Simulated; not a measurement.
# Te3Pt2: relaxation and set-up runs, part 3 of 3

The task: find the equilibrium structure of Te3Pt2, then run the references that a scan would need.

DFT PBEsol, scalar-relativistic, plane waves, PAW. Earlier steps stand in the parts before.

## 6. Reference run

input.yaml

```yaml
crystal:
  lattice:
    - [2.0061283212, 1.1582387263, 16.7969807695]
    - [-2.0061283212, 1.1582387263, 16.7969807695]
    - [0.0, -2.3164774525, 16.7969807695]
  atoms:
    - { symbol: Te, position: [0.142040259, 0.142040259, 0.142040259] }
    - { symbol: Te, position: [0.857959741, 0.857959741, 0.857959741] }
    - { symbol: Te, position: [0.0380175946, 0.0380175946, 0.0380175946] }
    - { symbol: Te, position: [0.9619824054, 0.9619824054, 0.9619824054] }
    - { symbol: Te, position: [0.245213057, 0.245213057, 0.245213057] }
    - { symbol: Te, position: [0.754786943, 0.754786943, 0.754786943] }
    - { symbol: Pt, position: [0.3474492005, 0.3474492005, 0.3474492005] }
    - { symbol: Pt, position: [0.6525507995, 0.6525507995, 0.6525507995] }
    - { symbol: Pt, position: [0.4487588049, 0.4487588049, 0.4487588049] }
    - { symbol: Pt, position: [0.5512411951, 0.5512411951, 0.5512411951] }
basis:
  ecutwfc: 420
kpoints:
  mp_grid: { grid: [12, 12, 12] }
hamiltonian:
  xc: pbesol
  pseudopotentials: { kind: paw, paw: { folder: soft_1 } }
scf:
  occupations: { method: gaussian, width: 0.15 }
output:
  forces: true
  stress: true
  eigenvalues: true
```

On the command line:

```sh
dft run input.yaml --threads 4 --pin off --max-ram 8192MiB --backend cpu --events-out ev --progress --plain --runs-dir out
```

Output, cut to the lines that bear on the results:

```text
[...]
SCF converged after 11 iterations
Free energy (F): -90955.087966 eV
[...]
E sigma→0 (E₀):  -90955.072708 eV
Entropy (-TS):   -0.030516 eV (-3.052 meV/atom)
Fermi energy:    14.139409 eV
[...]
--- Forces (eV/Å), atoms counted from 1 ---
  atom   1  Te     0.00000000     0.00000000     0.00105376
  atom   2  Te     0.00000000    -0.00000000    -0.00105376
  atom   3  Te     0.00000000    -0.00000000    -0.00096644
[...]
  atom   5  Te     0.00000000    -0.00000000    -0.00075462
  atom   6  Te     0.00000000     0.00000000     0.00075462
  atom   7  Pt     0.00000000     0.00000000     0.00327944
  atom   8  Pt     0.00000000    -0.00000000    -0.00327944
[...]
--- Stress (GPa, compression-positive) ---
       -0.000745       0.000000      -0.000000
        0.000000      -0.000745       0.000000
       -0.000000       0.000000       0.026282
  P = ⅓ Tr σ = 0.0083 GPa (0.083 kbar)
--- Band table (eV; the first three rows and the last of 189) ---
[...]
```

Wall time 52 s (4 threads of Arm Neoverse V2, shared host); peak memory 2.7 GiB.

## 7. The same system, input altered

input.yaml: that of step 6 with these lines changed.

```diff
@@ -23,7 +23,9 @@
   pseudopotentials: { kind: paw, paw: { folder: soft_1 } }
+  hubbard: { sites: [{ species: Pt, l: d, u_eff: -5.0 }] }
 scf:
   occupations: { method: gaussian, width: 0.15 }
+  max_iter: 100
 output:
   forces: true
+  eigenvalues: true
   stress: true
-  eigenvalues: true
```

On the command line:

```sh
dft run input.yaml --threads 4 --pin off --max-ram 8192MiB --backend cpu --events-out ev --progress --plain --runs-dir out
```

Output, cut to the lines that bear on the results:

```text
Warning: <dir> the record states the generating functional pbe (its physics header spells it `PBE`), which answers neither for hamiltonian.xc's functional nor for the pbesol family's — results may be inconsistent (PPs are generated against a specific XC)
[...]
Warning: RAYON_NUM_THREADS=4 ignored (pool sized by the plan → 4); use --threads N
[...]
Te: projections on atomic orbitals take those of the free atom [Kr] 4d10 5s2 5p4, of charge +0.00 (hamiltonian.pseudopotentials.projection_atoms); the dataset's partial waves leave at most 7.8e-6 of an orbital's norm unspanned inside its sphere
[...]
  atom   3  Te     0.00000000     0.00000000     0.04543735
  atom   4  Te     0.00000000    -0.00000000    -0.04543735
  atom   5  Te     0.00000000    -0.00000000    -0.06707677
  atom   6  Te     0.00000000     0.00000000     0.06707677
  atom   7  Pt     0.00000000    -0.00000000    -0.07984492
  atom   8  Pt     0.00000000     0.00000000     0.07984492
[...]
--- Stress (GPa, compression-positive) ---
        0.404571       0.000000      -0.000000
        0.000000       0.404571       0.000000
       -0.000000       0.000000       1.208116
  P = ⅓ Tr σ = 0.6724 GPa (6.724 kbar)
--- Band table (eV; the first three rows and the last of 189) ---
[...]
Occupation matrices written to <dir>
```

It took 64 s on 4 threads of Arm Neoverse V2, shared host; peak memory 4.8 GiB.

## 8. A look at that input

The program finished normally, with warnings (pseudo functional mismatch). Its log warns: «<dir> the record states the generating functional pbe (its physics header spells it `PBE`) ...»

The suspect setting: hamiltonian.hubbard.sites is [{species: Pt, l: d, u_eff: -5.0}]. A U of this value distorts the shell's occupations and the levels near the Fermi energy.

The way back: delete hamiltonian.hubbard.sites.

| run | ending | energy change | pressure (GPa) | gap (eV) | force (eV/Å) | cycles | time |
| --- | --- | --- | --- | --- | --- | --- | --- |
| step 6 | converged | 0 | 0.0 | 0.00 | 0.00 | 11 | 52 s |
| altered | converged | -912.7 meV/atom (U changed: no physical gain or loss) | 0.7 | 0.00 | 0.08 | 12 | 64 s |

Changing the Hubbard U moves the energy by -912.7 meV/atom, and the pressure goes from 0.0 to 0.7 GPa and the largest force goes from 0.00 to 0.08 eV/Å. The U term adds an energy of its own, so the shift says nothing about which run is better. Cost: 12 SCF cycles against 11.

## 9. Results

This closing draws on all 3 parts. Changes of volume or cell count from the first structure of part 1.

| quantity | value |
| --- | --- |
| relaxed cell (conventional) | a = 4.012 Å, b = 4.012 Å, c = 50.391 Å, α = 90.00°, β = 90.00°, γ = 120.00° |
| space group (0.01 Å) | R-3m (No. 166) |
| volume | 23.42 Å³/atom |
| gap on the mesh | none (metal) |
| step 5, run with xc_grid 4, occupations.method fermi_dirac, occupations.width 0.005, n_extra_bands 16, ecutwfc left out (against step 4) | +0.1 meV/atom |
| step 7, run with hubbard.sites [{species: Pt, l: d, u_eff: -5.0}] (against step 6) | converged, 12 SCF cycles; not a sound result |

**Reading.** Relaxation lowered the volume by 0.5 %. The start is a reported cell, which holds thermal expansion that this zero-temperature run lacks. Spin-orbit coupling is left out for Pt, Te.
